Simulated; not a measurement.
# EuCd2P2 (P-3m1): response to moved atoms and strain, part 2 of 2

How does EuCd2P2 (P-3m1) push back when it is distorted? Each run changes the relaxed cell in one way.

DFT PBE with spin–orbit coupling, plane waves, PAW. The steps go on from the part before.

## (3) Strain e3 = +0.01, atoms carried along

input.yaml reads:

```yaml
crystal:
  lattice:
    - [4.3591900376, 0.0, 0.0]
    - [-2.1795950188, 3.7751693125, 0.0]
    - [0.0, 0.0, 7.1401245197]
  atoms:
    - { symbol: Cd, position: [0.6666666667, 0.3333333333, 0.3603372792] }
    - { symbol: Cd, position: [0.3333333333, 0.6666666667, 0.6396627208] }
    - { symbol: Eu, position: [0.0, 0.0, 0.0], spin: 7.0, spin_axis: [0.0, 0.0, 1.0] }
    - { symbol: P, position: [0.6666666667, 0.3333333333, 0.7568164797] }
    - { symbol: P, position: [0.3333333333, 0.6666666667, 0.2431835203] }
basis:
  ecutwfc: 420
  ecutrho_ratio: 4
kpoints:
  mp_grid: { grid: [8, 8, 4] }
hamiltonian:
  xc: pbe
scf:
  occupations: { method: gaussian, width: 0.05 }
output:
  forces: true
  stress: true
  eigenvalues: true
  populations: true
  hubbard: { sites: [{ species: Eu, l: f }] }
magnetization:
  noncollinear: true
  spin_orbit: true
```

Command:

```bash
$ dft run input.yaml --threads 4 --pin off --max-ram 7168MiB --backend cpu --events-out ev --progress --plain --runs-dir out
```

Output:

```text
Warning: output.stress: scf.convergence.dr2_threshold = 1e-7 eV (the SCF's general default) is looser than the 5e-10 eV advised for a printed stress (1e-10 eV for each atom of the cell: 5). What an SCF threshold leaves in a stress goes as its square root, and in the free energy as the threshold itself, and one threshold admits the most on a small cell: of the crystals measured, under no hybrid functional and no lock of the moments, on runs that ended without the residual-converged pass, on stresses that held no estimate of that error, the worst erred by over 100 MPa in a component at 1e-7 eV an atom and by under 5 at 1e-10. Set scf.convergence.dr2_threshold to 5e-10 eV or tighter. The threshold is an SCF's pass mark: one that does not reach it within its budget of iterations ends unconverged, or closes short of it on a stop that the run arms, and scf.convergence.dr2_threshold's page says what that costs each kind of run
Warning: RAYON_NUM_THREADS=4 ignored (pool sized by the plan → 4); use --threads N
Eu: projections on atomic orbitals take those of the free atom [Kr 4d10] 4f7 5s2 5p6 5d0 6s2, of charge +0.00 (hamiltonian.pseudopotentials.projection_atoms); the dataset's partial waves leave at most 9.9e-4 of an orbital's norm unspanned inside its sphere
Engine: dft, x86_64-unknown-linux-gnu
Pseudopotentials: kind: paw_fr
Pseudopotential: Cd, paw_fr, valence charge 20, recommended cutoff 420 eV (normal), Cd.paw#standard-fr
Pseudopotential: Eu, paw_fr, valence charge 17, recommended cutoff 420 eV (normal), Eu.paw#standard-fr
Pseudopotential: P, paw_fr, valence charge 5, recommended cutoff 420 eV (normal), P.paw#standard-fr
Functional definition: PBE
  parameter kappa = 0.804
  parameter beta = 0.06672455060314922
  exchange = pbe_x(kappa = kappa, mu = beta*pi^2/3)
  correlation = pbe_c(beta = beta)
Crystal: 5 atoms, lattice volume = 117.503 Å³
Basis set: ecut = 420 eV, 2297 PW (Γ), exchange–correlation on 60×60×96 points (8 copies of the dense FFT grid, shifted against one another)
Bands: 82, of which v1, the nominal top of the filled ones, is band 67 counted from 1 (66 counted from 0)
Symmetry: 6 space group operations + 6 with time reversal
Magnetic group: BNS 164.89 (UNI 1319), of the structure as read, at distance tolerance 4.9e-5 Å
k-points: 35 of 256 (time reversal used)
Projection manifold: j_resolved (fully-relativistic pseudo-atomic orbitals)
Non-local potential: Cd, projectors of the file, l = 0: 3, l = 1: 4, l = 2: 4, l = 3: 2
Non-local potential: Eu, projectors of the file, l = 0: 3, l = 1: 4, l = 2: 4, l = 3: 6
Non-local potential: P, projectors of the file, l = 0: 2, l = 1: 4, l = 2: 4
PAW form: soft (Blöchl's): semilocal exchange-correlation on the pseudo side does not see the compensation charge
PAW one-centre angular grid: Cd, 590 points (default); XC on 64 Gauss nodes
PAW one-centre angular grid: Eu, 590 points (default); XC on 64 Gauss nodes
PAW one-centre angular grid: P, 110 points (default); XC on 64 Gauss nodes
Initial density: superposition of atomic densities (chi_scale 0.1, normalization cell)
Starting moments: Σ|m| = 7 μB on 1 of 5 sites
Initial wavefunctions: pseudopotential atomic-orbital guess
Functional: x = pbe(κ = 0.804, μ = 0.2195149727645171), c = pbe(β = 0.06672455060314922)
SCF iter   1: F=—  HF=-26804.575692 eV  |F-HF|=—  |Δ(HF+E_count)|=         —  Δρ=3.19e-1  dr2=1.11e1  dr2_m=2.74e1  ethr=3.10e-3  |M|=6.90e0 ∫|m|=7.35e0 μB  |m|>n=0.0e0 m-floor=0.0e0 τ_xc=3.4e-15 mc-row=0.0e0  β_m=1.00  ⟨swp⟩=8.8  Hψ=14025  notcnv=0  defer=1
preconditioner: auto → Resta (q_TF=auto, 2.484 Å⁻¹)  ε∞=8.7  [insulator: Δε(μ)=0.713 eV  Ē_g=8.663 eV  σ=0.050 eV  W_gap=1.00  n_scr=34 (ndim 8)  ℏωp=24.0 eV  f_vac=0.012  D(μ)=0.00/eV (n_scr^D=0)  ε∞_Penn≈8.7]
spin=Noncollinear: Resta preconditioning applied to the charge; magnetization (m_x, m_y, m_z) channels mix plain (no charge-response kernel on spin).
SCF iter   2: F=—  HF=-26797.431893 eV  |F-HF|=—  |Δ(HF+E_count)|=    7.14e0  Δρ=4.58e-2  dr2=3.69e0  dr2_m=5.66e-1  ethr=3.10e-3  |M|=6.92e0 ∫|m|=7.15e0 μB  |m|>n=1.1e-3 m-floor=1.1e-3 τ_xc=7.4e-4 mc-row=1.1e-3  β_m=1.00  ⟨swp⟩=3.7  Hψ=7277  notcnv=0  defer=348
SCF iter   3: F=—  HF=-26799.658243 eV  |F-HF|=—  |Δ(HF+E_count)|=    2.23e0  Δρ=1.72e-2  dr2=4.82e-1  dr2_m=3.88e-2  ethr=3.10e-3  |M|=6.91e0 ∫|m|=7.02e0 μB  |m|>n=6.3e-4 m-floor=6.3e-4 τ_xc=1.2e-3 mc-row=6.3e-4  β_m=0.30  ⟨swp⟩=3.5  Hψ=5539  notcnv=0  defer=312
SCF iter   4: F=—  HF=-26802.135230 eV  |F-HF|=—  |Δ(HF+E_count)|=    2.48e0  Δρ=2.54e-2  dr2=7.63e-1  dr2_m=7.47e-2  ethr=7.20e-4  |M|=6.94e0 ∫|m|=7.12e0 μB  |m|>n=2.1e-4 m-floor=2.1e-4 τ_xc=1.4e-3 mc-row=2.1e-4  β_m=1.00  ⟨swp⟩=3.3  Hψ=5498  notcnv=0  defer=324
SCF iter   5: F=—  HF=-26803.437971 eV  |F-HF|=—  |Δ(HF+E_count)|=    1.30e0  Δρ=1.16e-2  dr2=1.54e-1  dr2_m=1.13e-2  ethr=7.20e-4  |M|=6.94e0 ∫|m|=7.06e0 μB  |m|>n=0.0e0 m-floor=0.0e0 τ_xc=1.2e-3 mc-row=0.0e0  β_m=1.00  ⟨swp⟩=3.1  Hψ=5510  notcnv=0  defer=313
SCF iter   6: F=—  HF=-26804.361835 eV  |F-HF|=—  |Δ(HF+E_count)|=   9.24e-1  Δρ=9.81e-2  dr2=1.18e1  dr2_m=2.54e0  ethr=2.30e-4  |M|=6.26e0 ∫|m|=6.31e0 μB  |m|>n=0.0e0 m-floor=0.0e0 τ_xc=9.8e-4 mc-row=0.0e0  β_m=0.30  ⟨swp⟩=4.7  Hψ=5772  notcnv=0  defer=311
SCF iter   7: F=—  HF=-26804.284429 eV  |F-HF|=—  |Δ(HF+E_count)|=   7.74e-2  Δρ=3.23e-2  dr2=3.35e-1  dr2_m=2.81e-1  ethr=2.30e-4  |M|=6.95e0 ∫|m|=7.09e0 μB  |m|>n=0.0e0 m-floor=0.0e0 τ_xc=1.0e-3 mc-row=0.0e0  β_m=1.00  ⟨swp⟩=4.7  Hψ=6125  notcnv=0  defer=269
SCF iter   8: F=—  HF=-26804.344687 eV  |F-HF|=—  |Δ(HF+E_count)|=   6.03e-2  Δρ=1.27e-2  dr2=1.90e-1  dr2_m=3.35e-2  ethr=2.30e-4  |M|=6.95e0 ∫|m|=7.08e0 μB  |m|>n=0.0e0 m-floor=0.0e0 τ_xc=9.7e-4 mc-row=0.0e0  β_m=1.00  ⟨swp⟩=2.2  Hψ=3758  notcnv=0  defer=304
SCF iter   9: F=—  HF=-26804.507496 eV  |F-HF|=—  |Δ(HF+E_count)|=   1.63e-1  Δρ=1.52e-2  dr2=2.80e-1  dr2_m=4.23e-2  ethr=2.30e-4  |M|=6.95e0 ∫|m|=7.09e0 μB  |m|>n=0.0e0 m-floor=0.0e0 τ_xc=8.9e-4 mc-row=0.0e0  β_m=1.00  ⟨swp⟩=2.0  Hψ=4502  notcnv=0  defer=304
SCF iter  10: F=—  HF=-26804.525680 eV  |F-HF|=—  |Δ(HF+E_count)|=   1.82e-2  Δρ=6.21e-3  dr2=5.02e-2  dr2_m=6.96e-3  ethr=2.30e-4  |M|=6.94e0 ∫|m|=7.06e0 μB  |m|>n=0.0e0 m-floor=0.0e0 τ_xc=8.1e-4 mc-row=0.0e0  β_m=1.00  ⟨swp⟩=3.1  Hψ=4723  notcnv=0  defer=304
[... 1 line left out ...]
SCF iter  12: F=—  HF=-26804.554997 eV  |F-HF|=—  |Δ(HF+E_count)|=   7.12e-3  Δρ=6.25e-3  dr2=4.96e-2  dr2_m=7.41e-3  ethr=7.49e-5  |M|=6.94e0 ∫|m|=7.07e0 μB  |m|>n=0.0e0 m-floor=0.0e0 τ_xc=7.5e-4 mc-row=0.0e0  β_m=1.00  ⟨swp⟩=1.7  Hψ=2628  notcnv=0  defer=300
SCF iter  13: F=—  HF=-26804.553058 eV  |F-HF|=—  |Δ(HF+E_count)|=   1.94e-3  Δρ=4.93e-3  dr2=2.62e-2  dr2_m=6.55e-3  ethr=7.40e-5  |M|=6.92e0 ∫|m|=7.03e0 μB  |m|>n=0.0e0 m-floor=0.0e0 τ_xc=7.3e-4 mc-row=0.0e0  β_m=0.30  ⟨swp⟩=3.0  Hψ=4685  notcnv=0  defer=300
Mixer restart at iter 13: flushing history
spin-set hold released at iteration 13 (site moments contracting): the magnetisation degrees of freedom join the quasi-Newton model from the next iteration; the mixer history was flushed
SCF iter  14: F=—  HF=-26804.553865 eV  |F-HF|=—  |Δ(HF+E_count)|=   8.07e-4  Δρ=3.92e-3  dr2=1.79e-2  dr2_m=3.63e-3  ethr=3.90e-5  |M|=6.93e0 ∫|m|=7.06e0 μB  |m|>n=0.0e0 m-floor=0.0e0 τ_xc=7.4e-4 mc-row=0.0e0  β_m=0.23  ⟨swp⟩=2.1  Hψ=5228  notcnv=0  defer=297
SCF iter  15: F=—  HF=-26804.551515 eV  |F-HF|=—  |Δ(HF+E_count)|=   2.35e-3  Δρ=4.34e-4  dr2=1.14e-5  dr2_m=5.24e-5  ethr=2.67e-5  |M|=6.93e0 ∫|m|=7.04e0 μB  |m|>n=0.0e0 m-floor=0.0e0 τ_xc=7.3e-4 mc-row=0.0e0  β_m=0.61  ⟨swp⟩=2.3  Hψ=3049  notcnv=0  defer=297
SCF iter  16: F=—  HF=-26804.552191 eV  |F-HF|=—  |Δ(HF+E_count)|=   6.75e-4  Δρ=5.88e-4  dr2=3.07e-4  dr2_m=9.34e-5  ethr=1.70e-8  |M|=6.93e0 ∫|m|=7.04e0 μB  |m|>n=0.0e0 m-floor=0.0e0 τ_xc=7.3e-4 mc-row=0.0e0  β_m=0.61  ⟨swp⟩=3.8  Hψ=6287  notcnv=0  defer=297
SCF iter  17: F=—  HF=-26804.552185 eV  |F-HF|=—  |Δ(HF+E_count)|=   6.24e-6  Δρ=3.71e-4  dr2=1.36e-4  dr2_m=3.71e-5  ethr=1.70e-8  |M|=6.93e0 ∫|m|=7.04e0 μB  |m|>n=0.0e0 m-floor=0.0e0 τ_xc=7.3e-4 mc-row=0.0e0  β_m=0.81  ⟨swp⟩=2.0  Hψ=4363  notcnv=0  defer=297
SCF iter  18: F=—  HF=-26804.552174 eV  |F-HF|=—  |Δ(HF+E_count)|=   1.05e-5  Δρ=1.46e-5  dr2=2.80e-7  dr2_m=5.99e-8  ethr=1.70e-8  |M|=6.93e0 ∫|m|=7.05e0 μB  |m|>n=0.0e0 m-floor=0.0e0 τ_xc=7.4e-4 mc-row=0.0e0  β_m=0.89  ⟨swp⟩=2.0  Hψ=4367  notcnv=0  defer=297
SCF iter  19: F=—  HF=-26804.552179 eV  |F-HF|=—  |Δ(HF+E_count)|=   4.94e-6  Δρ=1.88e-5  dr2=4.11e-7  dr2_m=8.23e-8  ethr=1.49e-10  |M|=6.93e0 ∫|m|=7.05e0 μB  |m|>n=0.0e0 m-floor=0.0e0 τ_xc=7.5e-4 mc-row=0.0e0  β_m=0.89  ⟨swp⟩=19.7  Hψ=19415  notcnv=0
SCF iter  20: F=-26804.552179 eV  HF=-26804.552179 eV  |F-HF|=1.57e-8  |Δ(HF+E_count)|=   3.63e-9  Δρ=4.52e-6  dr2=2.52e-8  dr2_m=5.51e-9  ethr=1.49e-10  |M|=6.93e0 ∫|m|=7.05e0 μB  |m|>n=0.0e0 m-floor=0.0e0 τ_xc=7.5e-4 mc-row=0.0e0  ⟨swp⟩=4.9  Hψ=12446  notcnv=0
SCF 1 converged in 20 iterations: F = -26804.552179 eV  dr2 = 2.52e-8
SCF converged after 20 iterations
Magnetization: |M| = 6.9264 μB,  M = (+0.0000, +0.0000, +6.9264) μB
Absolute magnetization: 7.0488 μB (∫|m|, with the PAW one-centre terms)
  site 0: m = (+0.0000, -0.0000, +0.0034) μB, |m| = 0.0034 μB  (R = 1.09 Å)
  site 1: m = (+0.0000, -0.0000, +0.0034) μB, |m| = 0.0034 μB  (R = 1.09 Å)
  site 2: m = (+0.0000, +0.0000, +6.7137) μB, |m| = 6.7137 μB  (R = 1.26 Å)
  site 3: m = (-0.0000, -0.0000, -0.0203) μB, |m| = 0.0203 μB  (R = 1.09 Å)
  site 4: m = (-0.0000, -0.0000, -0.0203) μB, |m| = 0.0203 μB  (R = 1.09 Å)
Free energy (F): -26804.552179 eV
Harris-Foulkes:  -26804.552179 eV  (|F-HF|=1.57e-8)
Internal energy: -26804.550673 eV  (E = F + TS)
E sigma→0 (E₀):  -26804.551426 eV
Entropy (-TS):   -0.001507 eV (-0.301 meV/atom)
Fermi energy:    11.430999 eV
--- Per-component energies (eV) ---
  E_band       = -894.814511
  E_kinetic    = 1501.891165
  E_local      = -9473.319786  (includes V_loc(G=0)·N_el)
  E_nonlocal   = 601.431402
  E_hartree    = 4278.908413
  E_xc         = -655.443607
  E_vxc        = -770.086513  (∫ρ·V_xc dr)
  E_paw        = -15702.847413  (= ΣΔE_a)
  E_vpaw       = -1312.550322  (= ΣTr[D̂ρ^β])
  E_aug_tail   = 0.000033  (compensation charges beyond the density's cutoff)
  E_ewald      = -7355.170880
  E_smearing   = -0.001507  (= −TS)
  E_closure    = 0.000000  (closes the sum)
  Σ components = -26804.552179   (vs F -26804.552179, Δ=0.00e0)
--- Forces (eV/Å), atoms counted from 1 ---
  atom   1  Cd     0.00000000     0.00000000     0.02090236
  atom   2  Cd     0.00000000    -0.00000000    -0.02090236
  atom   3  Eu    -0.00000000    -0.00000000     0.00000000
  atom   4  P      0.00000000     0.00000000    -0.03953037
  atom   5  P      0.00000000    -0.00000000     0.03953037
  max |Σ_I F_I| component: 1.04e-17 eV/Å
--- Stress (GPa, compression-positive) ---
       -0.284071       0.000000      -0.000000
        0.000000      -0.284071      -0.000000
       -0.000000      -0.000000      -0.869600
  P = ⅓ Tr σ = -0.4792 GPa (-4.792 kbar)
--- Band table (eV; the first three rows and the last of 35) ---
  k-point 0: bands = ["-91.9713", "-91.9704", "-91.9698", "-91.9690", "-57.0818", "-57.0812", "-57.0777", "-57.0771", "-51.2643", "-51.2626", "-51.2588", "-51.2580", "-51.2572", "-51.2556", "-51.2530", "-51.2522", "-30.0684", "-27.0224", "-11.0548", "-10.3967", "-7.7176", "-6.6924", "-6.1823", "-5.5205", "-0.3831", "-0.3579", "0.2261", "0.2644", "1.4588", "1.4598", "1.4643", "1.4670", "1.5631", "1.5655", "1.7512", "1.7557", "2.1519", "2.1521", "2.2063", "2.2089", "2.2780", "2.2842", "2.4089", "2.4135", "2.4937", "2.4986", "2.6807", "2.7010", "5.7130", "5.8104", "9.0009", "9.0064", "9.1142", "9.1289", "9.8871", "10.0570", "10.0801", "10.1844", "10.3183", "10.3763", "10.8468", "10.9808", "11.0718", "11.1006", "11.1362", "11.2623", "11.3754", "11.4408", "11.5528", "11.5676", "11.7166", "12.4918", "12.6787", "12.8435", "13.0689", "13.2398", "13.3699", "14.0084", "14.0665", "14.5715", "14.6277", "14.8156"]
  k-point 1: bands = ["-91.9713", "-91.9704", "-91.9698", "-91.9690", "-57.0818", "-57.0812", "-57.0777", "-57.0771", "-51.2643", "-51.2626", "-51.2588", "-51.2580", "-51.2572", "-51.2556", "-51.2530", "-51.2522", "-30.0684", "-27.0224", "-11.0548", "-10.3969", "-7.7176", "-6.6930", "-6.1842", "-5.5205", "-0.2802", "-0.2525", "0.1690", "0.2117", "1.4537", "1.4545", "1.4698", "1.4730", "1.5676", "1.5700", "1.7168", "1.7229", "2.1547", "2.1559", "2.1977", "2.2102", "2.2112", "2.2138", "2.4205", "2.4241", "2.4875", "2.4922", "2.5683", "2.5801", "6.1690", "6.2455", "9.1136", "9.1188", "9.1870", "9.2346", "9.2502", "9.3544", "9.9055", "9.9111", "10.0958", "10.1515", "10.7313", "10.9732", "11.0658", "11.0750", "11.1723", "11.2792", "11.3641", "11.4869", "11.5075", "12.0971", "12.1754", "12.7912", "12.8819", "13.0474", "13.2427", "13.3463", "13.4357", "14.2541", "14.2795", "14.4807", "14.6021", "15.2588"]
  k-point 2: bands = ["-91.9713", "-91.9704", "-91.9698", "-91.9690", "-57.0818", "-57.0812", "-57.0777", "-57.0771", "-51.2643", "-51.2626", "-51.2588", "-51.2580", "-51.2572", "-51.2556", "-51.2530", "-51.2522", "-30.0684", "-27.0224", "-11.0548", "-10.3971", "-7.7176", "-6.6936", "-6.1861", "-5.5206", "-0.0997", "-0.0796", "0.0359", "0.0939", "1.4506", "1.4511", "1.4733", "1.4770", "1.5749", "1.5776", "1.6645", "1.6732", "2.1043", "2.1204", "2.1653", "2.1655", "2.2163", "2.2189", "2.4348", "2.4387", "2.4810", "2.4856", "2.4954", "2.4997", "6.7579", "6.7939", "8.4721", "8.6468", "9.3085", "9.3097", "9.4571", "9.4648", "9.6560", "9.6726", "9.7829", "9.8455", "10.7334", "10.9671", "11.0565", "11.0810", "11.2169", "11.2441", "11.2856", "11.3912", "11.4373", "12.3928", "12.3983", "12.8019", "12.8541", "13.3489", "13.4174", "14.0787", "14.3044", "14.5198", "14.7275", "14.8015", "14.9586", "14.9606"]
  k-point 34: bands = ["-91.9709", "-91.9707", "-91.9695", "-91.9693", "-57.0801", "-57.0795", "-57.0794", "-57.0789", "-51.2631", "-51.2618", "-51.2608", "-51.2592", "-51.2558", "-51.2554", "-51.2535", "-51.2528", "-30.0627", "-27.0141", "-11.1110", "-10.4026", "-7.8500", "-6.7639", "-6.1306", "-5.7154", "0.1985", "0.2031", "0.2961", "0.3160", "1.5476", "1.5507", "1.6022", "1.6032", "1.6977", "1.7016", "1.9795", "1.9817", "2.2362", "2.2389", "2.2714", "2.2736", "2.3215", "2.3227", "2.3880", "2.3916", "2.8455", "2.8512", "3.0370", "3.0520", "5.9254", "5.9691", "6.0145", "6.0653", "7.4532", "7.5360", "7.9816", "8.1289", "8.6278", "8.7177", "9.0212", "9.1250", "10.7639", "10.8598", "10.9565", "11.0480", "11.1364", "11.2178", "11.3117", "12.2956", "12.5709", "12.7813", "12.9823", "13.9015", "13.9242", "13.9618", "14.1069", "14.3230", "14.5765", "14.7942", "14.8650", "15.5386", "15.5840", "15.6163"]
--- Löwdin populations: 5 sites ---
  site symbol       q [e]
     0     Cd     18.7787
     1     Cd     18.7787
     2     Eu     17.0929
     3      P      5.9363
     4      P      5.9363
  spilling = 0.007123 (of n_electrons = 67.000000)
--- Occupation matrices: 1 shell (Löwdin-built; ε = 2.00e-2, provisional) ---
  Eu2 f_4F: site group D3d (-3m)
  Eu2 f_4F spinor Tr n = 6.8833  λ = 0.001 0.003 0.004 0.004 0.008 0.008 0.008 0.949 0.957 0.974 0.990 0.991 0.992 0.993  [7× z3 0.14 E1/2u(0.71) | 7× y(3x2-y2) 0.14 E1/2u(0.71)]
  Tr n, λ and their labels are of the run-group-symmetrised matrices; stabiliser: 12 of 24 elements of G0×{1,Θ} (closed), max defect 7.2e-15 at τ = 4.2e-3
```

Run time: 26 s. Hardware: 4 threads of Intel Xeon 6975P-C (Granite Rapids), shared host; peak memory 1.4 GiB.

Result: volume 23.501 Å³/atom, pressure -0.48 GPa, a metal on this mesh, spin moments in the atoms' spheres Eu 6.71 μB.

Forces on the atoms, as numbers:

```
atom  x (eV/Å)  y (eV/Å)  z (eV/Å)
 Cd1     0.000     0.000     0.021
 Cd2     0.000     0.000    -0.021
  P4     0.000     0.000    -0.040
  P5     0.000     0.000     0.040
```

## (4) The distortions side by side

This closing draws on all 2 parts.

| change | change of free energy (meV/atom) | largest force (eV/Å) | largest change of stress (GPa) |
| --- | --- | --- | --- |
| atom 4 (P) moved 0.2 Å along x | 20.61 | 1.071 | 0.85 |
| strain e3 = +0.01, atoms carried along | 0.61 | 0.040 | 0.91 |

Moving atom 4 by 0.20 Å meets a restoring force of 1.058 eV/Å along the move, a force constant of about 5.3 eV/Å². The strain e3 = +0.01 changes that stress component by -0.91 GPa (compression positive), a ratio of 91 GPa; that is a secant over a finite strain with the atoms carried along, not the elastic constant. No change lowers the energy by more than 0.5 meV/atom; other distortions weren't tried. No U acts on the 4f shell, so its levels can lie too near the Fermi level.
